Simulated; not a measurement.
# CaAlO4: from a guess to a relaxed structure

Where does this trial cell of CaAlO4 go when cell and atoms are let free?

Method: DFT PBE, scalar-relativistic, plane waves, PAW.

## Step 1: The system as given

The structure is cubic, space group F-43m (No. 216). The conventional cell has a = 6.660 Å, b = 6.660 Å, c = 6.660 Å, α = 90.00°, β = 90.00°, γ = 90.00°. Ca (site symmetry -43m) has 12 O at 2.76 Å and 4 Al at 2.88 Å as nearest neighbours. Al (site symmetry -43m) has 12 O at 2.76 Å and 4 Ca at 2.88 Å as nearest neighbours. Around O (site symmetry 3m) lie 6 O at 2.35 to 2.36 Å and 3 Al at 2.76 Å and 3 Ca at 2.76 Å.

Coordinates:

```cif
data_structure
_symmetry_space_group_name_H-M 'P 1'
_symmetry_Int_Tables_number 1
_cell_length_a 4.7090
_cell_length_b 4.7090
_cell_length_c 4.7090
_cell_angle_alpha 60.000
_cell_angle_beta 60.000
_cell_angle_gamma 60.000
_cell_volume 73.84
loop_
_atom_site_label
_atom_site_type_symbol
_atom_site_fract_x
_atom_site_fract_y
_atom_site_fract_z
_atom_site_occupancy
Ca1 Ca 0.00000 0.00000 0.00000 1
Al1 Al 0.75000 0.75000 0.75000 1
O1 O 0.87394 0.37535 0.37535 1
O2 O 0.37535 0.37535 0.37535 1
O3 O 0.37535 0.87394 0.37535 1
O4 O 0.37535 0.37535 0.87394 1
```

A structure generator made this guess: species swapped into a database cell of ErInPt4 (F-43m, No. 216), with Ca on the Er sites, Al on the In sites and O on the Pt sites. Its size is a rough estimate.

## Step 2: Probe: one point on a coarse mesh

The input, input.yaml:

```yaml
crystal:
  lattice:
    - [0.0, 3.32977282, 3.32977282]
    - [3.32977282, 0.0, 3.32977282]
    - [3.32977282, 3.32977282, 0.0]
  atoms:
    - { symbol: Ca, position: [0.0, 0.0, 0.0] }
    - { symbol: Al, position: [0.75, 0.75, 0.75] }
    - { symbol: O, position: [0.87394401, 0.375352, 0.375352] }
    - { symbol: O, position: [0.375352, 0.375352, 0.375352] }
    - { symbol: O, position: [0.375352, 0.87394401, 0.375352] }
    - { symbol: O, position: [0.375352, 0.375352, 0.87394401] }
basis:
  ecutwfc: 420
kpoints:
  mp_grid: { grid: [4, 4, 4] }
hamiltonian:
  xc: pbe
scf:
  occupations: { method: gaussian, width: 0.1 }
  lower_state_search: "off"
output:
  forces: true
  stress: true
  eigenvalues: true
```

Started as:

```bash
$ dft run input.yaml --threads 1 --pin off --max-ram 2560MiB --backend cpu --events-out ev --progress --plain --runs-dir out
```

The log of the run, shortened:

```text
Warning: RAYON_NUM_THREADS=1 ignored (pool sized by the plan → 1); use --threads N
[...]
Pseudopotentials: kind: paw
Pseudopotential: Ca, paw, valence charge 10, recommended cutoff 420 eV (normal), Ca.paw
Pseudopotential: Al, paw, valence charge 3, recommended cutoff 420 eV (normal), Al.paw
Pseudopotential: O, paw, valence charge 6, recommended cutoff 420 eV (normal), O.paw
Functional definition: PBE
[...]
Crystal: 6 atoms, lattice volume = 73.837 Å³
Basis set: ecut = 420 eV, 1459 PW (Γ), exchange–correlation on 64×64×64 points (8 copies of the dense FFT grid, shifted against one another)
Bands: 25, of which v1, the nominal top of the filled ones, is band 19 counted from 1 (18 counted from 0)
Symmetry: 24 space group operations
[...]
SCF converged after 8 iterations
Free energy (F): -4613.035260 eV
[...]
E sigma→0 (E₀):  -4613.015538 eV
Entropy (-TS):   -0.039444 eV (-6.574 meV/atom)
Fermi energy:    6.566685 eV
[...]
--- Forces (eV/Å), atoms counted from 1 ---
  atom   1  Ca     0.00000000    -0.00000000     0.00000000
  atom   2  Al     0.00000000    -0.00000000    -0.00000000
  atom   3  O      0.28034544    -0.28034544    -0.28034544
  atom   4  O      0.28034544     0.28034544     0.28034544
  atom   5  O     -0.28034544     0.28034544    -0.28034544
  atom   6  O     -0.28034544    -0.28034544     0.28034544
[...]
--- Stress (GPa, compression-positive) ---
       -7.459926      -0.000000       0.000000
        0.000000      -7.459926      -0.000000
        0.000000      -0.000000      -7.459926
  P = ⅓ Tr σ = -7.4599 GPa (-74.599 kbar)
--- Band table (eV; the first three rows and the last of 8) ---
[... band rows left out ...]
[...]
```

It took 0.97 s on 1 thread of Intel Xeon 6975P-C (Granite Rapids), shared host; peak memory 0.34 GiB.

The probe gives pressure -7.5 GPa, largest force 0.49 eV/Å, gap on this mesh none (metal). A cheap, loose relaxation comes first.

## Step 3: Spin check on a coarse mesh

The input, input.yaml:

```yaml
crystal:
  lattice:
    - [0.0, 3.32977282, 3.32977282]
    - [3.32977282, 0.0, 3.32977282]
    - [3.32977282, 3.32977282, 0.0]
  atoms:
    - { symbol: Ca, position: [0.0, 0.0, 0.0] }
    - { symbol: Al, position: [0.75, 0.75, 0.75] }
    - { symbol: O, position: [0.87394401, 0.375352, 0.375352], spin: 1.0 }
    - { symbol: O, position: [0.375352, 0.375352, 0.375352], spin: 1.0 }
    - { symbol: O, position: [0.375352, 0.87394401, 0.375352], spin: 1.0 }
    - { symbol: O, position: [0.375352, 0.375352, 0.87394401], spin: 1.0 }
basis:
  ecutwfc: 420
kpoints:
  mp_grid: { grid: [4, 4, 4] }
hamiltonian:
  xc: pbe
scf:
  occupations: { method: gaussian, width: 0.1 }
  lower_state_search: "off"
output:
  forces: true
  stress: true
  eigenvalues: true
  populations: true
magnetization:
  spin_polarized: true
```

Started as:

```bash
$ dft run input.yaml --threads 1 --pin off --max-ram 2560MiB --backend cpu --events-out ev --progress --plain --runs-dir out
```

The log of the run, shortened:

```text
[...]
SCF converged after 18 iterations
Magnetization: 1.4099 μB (19.2050 up, 17.7950 down)
Absolute magnetization: 1.4345 μB (∫|ρ↑−ρ↓|, with the PAW one-centre terms)
Spin contamination: 0.0252 ħ² per cell (⟨S²⟩ above its minimum at these occupations)
[...]
        0.000000      -0.000000      -7.408868
  P = ⅓ Tr σ = -7.4089 GPa (-74.089 kbar)
--- Band table (eV; the first three rows and the last of 16) ---
[... band rows left out ...]
[...]
--- Löwdin populations: 6 sites ---
  site symbol       q [e]    m [muB]
     0     Ca      8.2519    -0.0052
     1     Al      2.5490     0.1126
     2      O      6.4639     0.3274
     3      O      6.4639     0.3274
     4      O      6.4639     0.3274
     5      O      6.4639     0.3274
  spilling = 0.009284 (of n_electrons = 37.000000)
```

It took 3.4 s on 1 thread of Intel Xeon 6975P-C (Granite Rapids), shared host; peak memory 0.37 GiB.

Per atom:

| atom | moment in the atom's sphere (μB) | Löwdin electrons |
| --- | --- | --- |
| Ca1 | 0.00 | 8.25 |
| Al2 | 0.08 | 2.55 |
| O3 | 0.32 | 6.46 |
| O4 | 0.32 | 6.46 |
| O5 | 0.32 | 6.46 |
| O6 | 0.32 | 6.46 |

The Löwdin counts miss 0.34 of the 37 electrons, which the atomic orbitals do not span, so they are no charges.

The same cell is solved with trial moments on O. The largest site moment that stays is 0.32 μB and the cell's total 1.41 μB. The workflow keeps spin only above 0.25 μB on a site, so spin is kept from here on.

## Step 4: A loose first relaxation

input.yaml: that of step 3 with these lines changed.

```diff
@@ -28 +28,6 @@
   spin_polarized: true
+relax:
+  adjacent_minimum: "off"
+  f_tol: 0.04
+  max_steps: 70
+  cell: { stress_tol: 0.4 }
```

Started as:

```bash
$ dft run input.yaml --threads 1 --pin off --max-ram 2560MiB --backend cpu --events-out ev --progress --plain --runs-dir out
```

The log of the run:

```text
Warning: RAYON_NUM_THREADS=1 ignored (pool sized by the plan → 1); use --threads N
Engine: dft, x86_64-unknown-linux-gnu
[... 5 set-up lines as earlier in the session ...]
  parameter kappa = 0.804
  parameter beta = 0.06672455060314922
  exchange = pbe_x(kappa = kappa, mu = beta*pi^2/3)
  correlation = pbe_c(beta = beta)
Crystal: 6 atoms, lattice volume = 73.837 Å³
Basis set: ecut = 420 eV, 1459 PW (Γ), exchange–correlation on 64×64×64 points (8 copies of the dense FFT grid, shifted against one another)
Bands: 27, of which v1, the nominal top of the filled ones, is band 19 counted from 1 (18 counted from 0)
[... 1 set-up line as earlier in the session ...]
Space group: F-43m (ITA 216), of the structure as read, at distance tolerance 4.2e-5 Å
Magnetic group: BNS 216.74 (UNI 1576), of the structure as read, at distance tolerance 4.2e-5 Å
k-points: 8 of 64 (time reversal used)
Non-local potential: Ca, projectors of the file, l = 0: 3, l = 1: 2, l = 2: 2
Non-local potential: Al, projectors of the file, l = 0: 2, l = 1: 2, l = 2: 1
Non-local potential: O, projectors of the file, l = 0: 2, l = 1: 2, l = 2: 1
PAW form: soft (Blöchl's): semilocal exchange-correlation on the pseudo side does not see the compensation charge
PAW one-centre angular grid: Ca, 110 points (default); XC on 64 Gauss nodes
PAW one-centre angular grid: Al, 110 points (default); XC on 64 Gauss nodes
PAW one-centre angular grid: O, 110 points (default); XC on 64 Gauss nodes
Initial density: superposition of atomic densities (chi_scale 0.1, normalization cell, long waves kept (reshape's long-wave potential 0.01 eV rms))
Starting moments: Σ|m| = 4 μB on 4 of 6 sites
Initial wavefunctions: pseudopotential atomic-orbital guess
Functional: x = pbe(κ = 0.804, μ = 0.2195149727645171), c = pbe(β = 0.06672455060314922)
SCF iter   1: F=—  HF=-4618.283130 eV  |F-HF|=—  |Δ(HF+E_count)|=         —  Δρ=1.16e-1 (↑1.16e-1 ↓9.09e-2)  dr2=5.11e1  dr2_m=5.84e-1  M=1.632 μB ∫|m|=2.861 μB  β_m=0.30  ethr=3.10e-3  ⟨swp⟩=7.8  Hψ=2386  notcnv=0
preconditioner: auto → Kerker (q_TF=auto, 2.432 Å⁻¹)  [metal: Δε(μ)=0.014 eV  Ē_g=8.013 eV  σ=0.100 eV  W_gap=0.08  n_scr=14 (ndim 8)  ℏωp=23.3 eV  f_vac=0.000  D(μ)=5.93/eV (n_scr^D=64)]
spin=Collinear: Kerker preconditioning applied to the charge; magnetization (m = ρ↑ − ρ↓) channel mixes plain (no charge-response kernel on spin).
SCF iter   2: F=—  HF=-4613.529436 eV  |F-HF|=—  |Δ(HF+E_count)|=    4.75e0  Δρ=3.58e-2 (↑1.90e-2 ↓3.58e-2)  dr2=1.66e0  dr2_m=1.93e-1  M=2.344 μB ∫|m|=2.532 μB  β_m=0.30  ethr=3.10e-3  ⟨swp⟩=3.1  Hψ=1044  notcnv=0  defer=22
SCF iter   3: F=—  HF=-4613.332689 eV  |F-HF|=—  |Δ(HF+E_count)|=   1.97e-1  Δρ=2.57e-2 (↑1.63e-2 ↓2.57e-2)  dr2=9.40e-1  dr2_m=1.34e-1  M=2.235 μB ∫|m|=2.393 μB  β_m=0.30  ethr=3.10e-3  ⟨swp⟩=2.0  Hψ=581  notcnv=0  defer=30
SCF iter   4: F=—  HF=-4613.043980 eV  |F-HF|=—  |Δ(HF+E_count)|=   2.89e-1  Δρ=1.27e-2 (↑1.27e-2 ↓6.74e-3)  dr2=1.48e-1  dr2_m=4.66e-2  M=2.422 μB ∫|m|=2.527 μB  β_m=1.00  ethr=2.54e-3  ⟨swp⟩=3.1  Hψ=904  notcnv=0  defer=30
SCF iter   5: F=—  HF=-4613.057397 eV  |F-HF|=—  |Δ(HF+E_count)|=   1.34e-2  Δρ=7.68e-3 (↑7.68e-3 ↓5.42e-3)  dr2=6.08e-2  dr2_m=2.01e-2  M=2.178 μB ∫|m|=2.275 μB  β_m=0.30  ethr=4.01e-4  ⟨swp⟩=2.2  Hψ=610  notcnv=0  defer=31
SCF iter   6: F=—  HF=-4613.056830 eV  |F-HF|=—  |Δ(HF+E_count)|=   5.67e-4  Δρ=7.61e-3 (↑7.61e-3 ↓4.73e-3)  dr2=4.80e-2  dr2_m=6.18e-3  M=2.261 μB ∫|m|=2.338 μB  β_m=1.00  ethr=1.64e-4  ⟨swp⟩=2.9  Hψ=880  notcnv=0  defer=33
SCF iter   7: F=—  HF=-4613.051469 eV  |F-HF|=—  |Δ(HF+E_count)|=   5.36e-3  Δρ=5.06e-3 (↑3.62e-3 ↓5.06e-3)  dr2=7.94e-3  dr2_m=1.16e-2  M=2.061 μB ∫|m|=2.140 μB  β_m=0.30  ethr=1.30e-4  ⟨swp⟩=2.0  Hψ=773  notcnv=0  defer=34
SCF iter   8: F=—  HF=-4613.056001 eV  |F-HF|=—  |Δ(HF+E_count)|=   4.53e-3  Δρ=5.67e-3 (↑5.46e-3 ↓5.67e-3)  dr2=2.47e-3  dr2_m=1.91e-2  M=1.946 μB ∫|m|=2.026 μB  β_m=0.30  ethr=2.15e-5  ⟨swp⟩=2.0  Hψ=769  notcnv=0  defer=34
Mixer restart at iter 8: flushing history
spin-set hold released at iteration 8 (site moments contracting): the magnetisation degrees of freedom join the quasi-Newton model from the next iteration; the mixer history was flushed
SCF iter   9: F=—  HF=-4613.061350 eV  |F-HF|=—  |Δ(HF+E_count)|=   5.35e-3  Δρ=5.78e-3 (↑5.44e-3 ↓5.78e-3)  dr2=2.54e-3  dr2_m=1.96e-2  M=1.871 μB ∫|m|=1.949 μB  β_m=0.63  ethr=6.68e-6  ⟨swp⟩=2.0  Hψ=553  notcnv=0  defer=34
SCF iter  10: F=—  HF=-4613.075341 eV  |F-HF|=—  |Δ(HF+E_count)|=   1.40e-2  Δρ=4.60e-3 (↑4.32e-3 ↓4.60e-3)  dr2=1.91e-3  dr2_m=1.28e-2  M=1.681 μB ∫|m|=1.745 μB  β_m=0.77  ethr=6.68e-6  ⟨swp⟩=2.0  Hψ=633  notcnv=0  defer=34
SCF iter  11: F=—  HF=-4613.083507 eV  |F-HF|=—  |Δ(HF+E_count)|=   8.17e-3  Δρ=2.72e-3 (↑2.13e-3 ↓2.72e-3)  dr2=9.53e-4  dr2_m=3.58e-3  M=1.534 μB ∫|m|=1.578 μB  β_m=0.76  ethr=5.16e-6  ⟨swp⟩=2.0  Hψ=657  notcnv=0  defer=34
SCF iter  12: F=—  HF=-4613.086397 eV  |F-HF|=—  |Δ(HF+E_count)|=   2.89e-3  Δρ=5.93e-4 (↑5.93e-4 ↓2.02e-4)  dr2=5.20e-4  dr2_m=3.58e-5  M=1.420 μB ∫|m|=1.446 μB  β_m=0.58  ethr=2.57e-6  ⟨swp⟩=2.0  Hψ=648  notcnv=0  defer=34
SCF iter  13: F=—  HF=-4613.086295 eV  |F-HF|=—  |Δ(HF+E_count)|=   1.02e-4  Δρ=5.43e-4 (↑3.57e-4 ↓5.43e-4)  dr2=1.62e-4  dr2_m=1.11e-4  M=1.396 μB ∫|m|=1.418 μB  β_m=0.76  ethr=1.41e-6  ⟨swp⟩=1.9  Hψ=603  notcnv=0  defer=34
SCF iter  14: F=—  HF=-4613.086368 eV  |F-HF|=—  |Δ(HF+E_count)|=   7.28e-5  Δρ=9.66e-5 (↑9.66e-5 ↓5.65e-5)  dr2=2.41e-6  dr2_m=3.69e-6  M=1.411 μB ∫|m|=1.435 μB  β_m=0.88  ethr=4.37e-7  ⟨swp⟩=2.0  Hψ=592  notcnv=0  defer=34
SCF iter  15: F=—  HF=-4613.086371 eV  |F-HF|=—  |Δ(HF+E_count)|=   3.60e-6  Δρ=7.15e-5 (↑7.15e-5 ↓5.66e-5)  dr2=7.22e-7  dr2_m=2.35e-6  M=1.412 μB ∫|m|=1.436 μB  β_m=0.94  ethr=6.52e-9  ⟨swp⟩=2.2  Hψ=658  notcnv=0  defer=35
SCF iter  16: F=—  HF=-4613.086373 eV  |F-HF|=—  |Δ(HF+E_count)|=   1.52e-6  Δρ=3.09e-5 (↑3.09e-5 ↓2.98e-5)  dr2=4.78e-7  dr2_m=4.30e-7  M=1.411 μB ∫|m|=1.434 μB  β_m=0.97  ethr=1.95e-9  ⟨swp⟩=2.0  Hψ=618  notcnv=0  defer=35
iter 17 did not close the SCF: its close was put off for a magnetic moment that had not settled (scf_convergence_deferred on its scf_iter line)
SCF iter  17: F=-4613.086373 eV  HF=-4613.086373 eV  |F-HF|=3.77e-8  |Δ(HF+E_count)|=   1.62e-7  Δρ=1.27e-5 (↑1.02e-5 ↓1.27e-5)  dr2=9.43e-8  dr2_m=6.24e-8  M=1.410 μB ∫|m|=1.434 μB  β_m=0.99  ethr=2.70e-10  ⟨swp⟩=8.2  Hψ=1906  notcnv=0
SCF iter  18: F=-4613.086373 eV  HF=-4613.086373 eV  |F-HF|=1.12e-9  |Δ(HF+E_count)|=   2.08e-8  Δρ=9.96e-7 (↑7.17e-7 ↓9.96e-7)  dr2=1.65e-9  dr2_m=2.04e-10  M=1.410 μB ∫|m|=1.434 μB  ethr=2.55e-10  ⟨swp⟩=1.9  Hψ=1297  notcnv=0
SCF 1 converged in 18 iterations: F = -4613.086373 eV  dr2 = 1.65e-9
relax step   1: F+E_penalty+E_count = -4613.08637303 eV  Δ(F+E_penalty+E_count) = +0.000e0 eV  max|allowed force component| = 9.728e-2 eV/Å  Δτ_max = 0.0000 Å  P = -7.409 GPa  Ω = 73.837 Å³  (18 SCF iters, dr2 threshold 1.00e-7 eV, accepted)
[... 20 lines left out ...]
relax step   2: F+E_penalty+E_count = -4613.27712678 eV  Δ(F+E_penalty+E_count) = -1.908e-1 eV  max|allowed force component| = 4.875e-2 eV/Å  Δτ_max = 0.0105 Å  P = +1.799 GPa  Ω = 66.320 Å³  energy of the carried Pulay correction = +3.309e-2 eV  (10 SCF iters, dr2 threshold 6.00e-7 eV, accepted)
[... 16 lines left out ...]
relax step   3: F+E_penalty+E_count = -4613.27828871 eV  Δ(F+E_penalty+E_count) = -1.162e-3 eV  max|allowed force component| = 2.353e-3 eV/Å  Δτ_max = 0.0059 Å  P = -0.249 GPa  Ω = 67.643 Å³  energy of the carried Pulay correction = +2.701e-2 eV  (8 SCF iters, dr2 threshold 6.00e-7 eV, accepted)
[... 10 lines left out ...]
relax step   4: F+E_penalty+E_count = -4613.26090639 eV  Δ(F+E_penalty+E_count) = +1.738e-2 eV  max|allowed force component| = 2.262e-3 eV/Å  Δτ_max = 0.0000 Å  P = -0.746 GPa  Ω = 67.643 Å³  stress off target by 7.46e-1 GPa  SCF on the basis re-selected at this cell (its energy is not comparable with the rows above)  (5 SCF iters)
[... 15 lines left out ...]
relax step   5: F+E_penalty+E_count = -4613.26431981 eV  Δ(F+E_penalty+E_count) = -3.413e-3 eV  max|allowed force component| = 3.621e-3 eV/Å  Δτ_max = 0.0002 Å  P = -0.021 GPa  Ω = 67.157 Å³  energy of the carried Pulay correction = +2.240e-3 eV  (7 SCF iters, dr2 threshold 6.00e-7 eV, accepted)
[... 9 lines left out ...]
relax step   6: F+E_penalty+E_count = -4613.26296185 eV  Δ(F+E_penalty+E_count) = +1.358e-3 eV  max|allowed force component| = 3.630e-3 eV/Å  Δτ_max = 0.0000 Å  P = -0.057 GPa  Ω = 67.157 Å³  stress off target by 5.65e-2 GPa  SCF on the basis re-selected at this cell (its energy is not comparable with the rows above)  (4 SCF iters)
basis re-selected at this cell: Δ(F+E_penalty+E_count) = +1.358e-3 eV, ΔP = -0.036 GPa vs the last step (what re-selecting the basis moved, of the pressure what is left beyond the Pulay correction that the steps carried, after the strain that the cell walked since its last selection, with what the two solves' SCF thresholds leave and, on support functions, any second-order correction that the steps lacked; it is no measure of the basis error at this ecutwfc). This SCF's stress stands 5.65e-2 GPa from its target on what of the cell is left free (relax.cell.stress_tol is 4.00e-1 GPa) and its largest allowed force component is 3.63e-3 eV/Å (relax.f_tol is 4.00e-2 eV/Å): within both
SCF converged after 4 iterations
Magnetization: 1.2191 μB (19.1095 up, 17.8905 down)
Absolute magnetization: 1.2328 μB (∫|ρ↑−ρ↓|, with the PAW one-centre terms)
Spin contamination: 0.0217 ħ² per cell (⟨S²⟩ above its minimum at these occupations)
Per-site moments (μB) at R_I (Å): [(0.004203332313778247, 1.1049021318350551), (0.06424640604031026, 1.1020270091850037), (0.27462840680201717, 0.9275263047736797), (0.27462840680201706, 0.9275263047736798), (0.27462840680201717, 0.9275263047736797), (0.27462840680201733, 0.9275263047736797)]
Free energy (F): -4613.262962 eV
Harris-Foulkes:  -4613.262962 eV  (|F-HF|=1.69e-9)
Internal energy: -4613.246064 eV  (E = F + TS)
E sigma→0 (E₀):  -4613.254513 eV
Entropy (-TS):   -0.016898 eV (-2.816 meV/atom)
Fermi energy:    7.913562 eV
--- Per-component energies (eV) ---
  E_band       = -115.447171
  E_kinetic    = 980.706796
  E_local      = -1875.628995  (includes V_loc(G=0)·N_el)
  E_nonlocal   = 267.963464
  E_hartree    = 642.404485
  E_xc         = -467.290628
  E_vxc        = -570.314722  (∫ρ·V_xc dr)
  E_paw        = -1950.980032  (= ΣΔE_a)
  E_vpaw       = -202.993730  (= ΣTr[D̂ρ^β])
  E_aug_tail   = 0.008841  (compensation charges beyond the density's cutoff)
  E_ewald      = -2210.429994
  E_smearing   = -0.016898  (= −TS)
  E_closure    = 0.000000  (closes the sum)
  Σ components = -4613.262962   (vs F -4613.262962, Δ=0.00e0)
--- Forces (eV/Å), atoms counted from 1 ---
  atom   1  Ca     0.00000000    -0.00000000    -0.00000000
  atom   2  Al     0.00000000    -0.00000000    -0.00000000
  atom   3  O      0.00362971    -0.00362971    -0.00362971
  atom   4  O      0.00362971     0.00362971     0.00362971
  atom   5  O     -0.00362971     0.00362971    -0.00362971
  atom   6  O     -0.00362971    -0.00362971     0.00362971
  max |Σ_I F_I| component: 7.07e-17 eV/Å
--- Stress (GPa, compression-positive) ---
       -0.056522       0.000000       0.000000
        0.000000      -0.056522      -0.000000
        0.000000      -0.000000      -0.056522
  P = ⅓ Tr σ = -0.0565 GPa (-0.565 kbar)
--- Band table (eV; the first three rows and the last of 16) ---
  k-point 0 ↑: bands = ["-32.2298", "-13.2947", "-13.2947", "-13.2947", "-11.7562", "-8.6170", "-8.6170", "-8.6170", "1.2504", "2.6790", "2.6790", "2.6790", "3.7697", "3.7697", "5.0559", "7.7033", "7.7033", "7.7033", "8.3103", "8.3103", "8.3103", "10.7485", "10.7485", "10.7485", "14.1902", "14.1902", "15.7469"]
[... 3 lines left out ...]
--- Relaxed structure (4 steps of the walk, 4 accepted, 2 SCFs on fresh bases) ---
  F+E_penalty+E_count = -4613.26296185 eV   max|allowed force component| = 3.630e-3 eV/Å   (the final SCF, on the basis selected at the relaxed cell)
  cell:  # Å, volume = 67.1566 Å³
    - [1.936241372500325e-33, 3.226162918116748, 3.226162918116748]
    - [3.226162918116748, -3.8215290246716924e-33, 3.226162918116748]
    - [3.226162918116748, 3.226162918116748, -9.834068023488488e-33]
  atoms:
    - { symbol: Ca, position: [-1.378214032512294e-17, -1.3887963071930584e-17, -1.3867612543698344e-17] }
    - { symbol: Al, position: [0.75, 0.75, 0.75] }
    - { symbol: O, position: [0.8696257789154473, 0.3767914070281842, 0.37679140702818426] }
    - { symbol: O, position: [0.3767914070281842, 0.3767914070281842, 0.3767914070281842] }
    - { symbol: O, position: [0.3767914070281842, 0.8696257789154473, 0.37679140702818426] }
    - { symbol: O, position: [0.3767914070281842, 0.3767914070281842, 0.8696257789154473] }
--- Löwdin populations: 6 sites ---
  site symbol       q [e]    m [muB]
     0     Ca      8.2319    -0.0034
     1     Al      2.5147     0.0962
     2      O      6.4703     0.2827
     3      O      6.4703     0.2827
     4      O      6.4703     0.2827
     5      O      6.4703     0.2827
  spilling = 0.010065 (of n_electrons = 37.000000)
```

It took 14 s on 1 thread of Intel Xeon 6975P-C (Granite Rapids), shared host; peak memory 0.38 GiB.

Relaxation path:

```
step  energy from step 1 (eV/cell)  largest force component (eV/Å)  pressure (GPa)  volume (Å³)
   1                        0.0000                          0.0973           -7.41        73.84
   2                       -0.1908                          0.0487            1.80        66.32
   3                       -0.1919                          0.0024           -0.25        67.64
   4                       -0.1745                          0.0023           -0.75        67.64
   5                       -0.1779                          0.0036           -0.02        67.16
   6                       -0.1766                          0.0036           -0.06        67.16
```

Step 1 is the start. Steps 4, 6 each repeat the geometry before them on a plane-wave basis chosen anew, so the energy can jump there without any move.

Lengths and angles in the start's conventional setting:

|  | before | after | change |
| --- | --- | --- | --- |
| a (Å) | 6.660 | 6.452 | -3.1 % |
| b (Å) | 6.660 | 6.452 | -3.1 % |
| c (Å) | 6.660 | 6.452 | -3.1 % |
| volume (Å³/atom) | 12.31 | 11.19 | -9.0 % |
| shortest distance (Å) | 2.348 | 2.249 | -4.2 % |
| space group (0.01 Å) | F-43m | F-43m | same |

Forces and stress were held to the start's 24 operations: a distortion of lower symmetry was not tested.

Per atom:

| atom | moment in the atom's sphere (μB) | Löwdin electrons |
| --- | --- | --- |
| Ca1 | 0.00 | 8.23 |
| Al2 | 0.06 | 2.51 |
| O3 | 0.27 | 6.47 |
| O4 | 0.27 | 6.47 |
| O5 | 0.27 | 6.47 |
| O6 | 0.27 | 6.47 |

The Löwdin counts miss 0.37 of the 37 electrons, which the atomic orbitals do not span, so they are no charges.

[end of part 1 of 3]
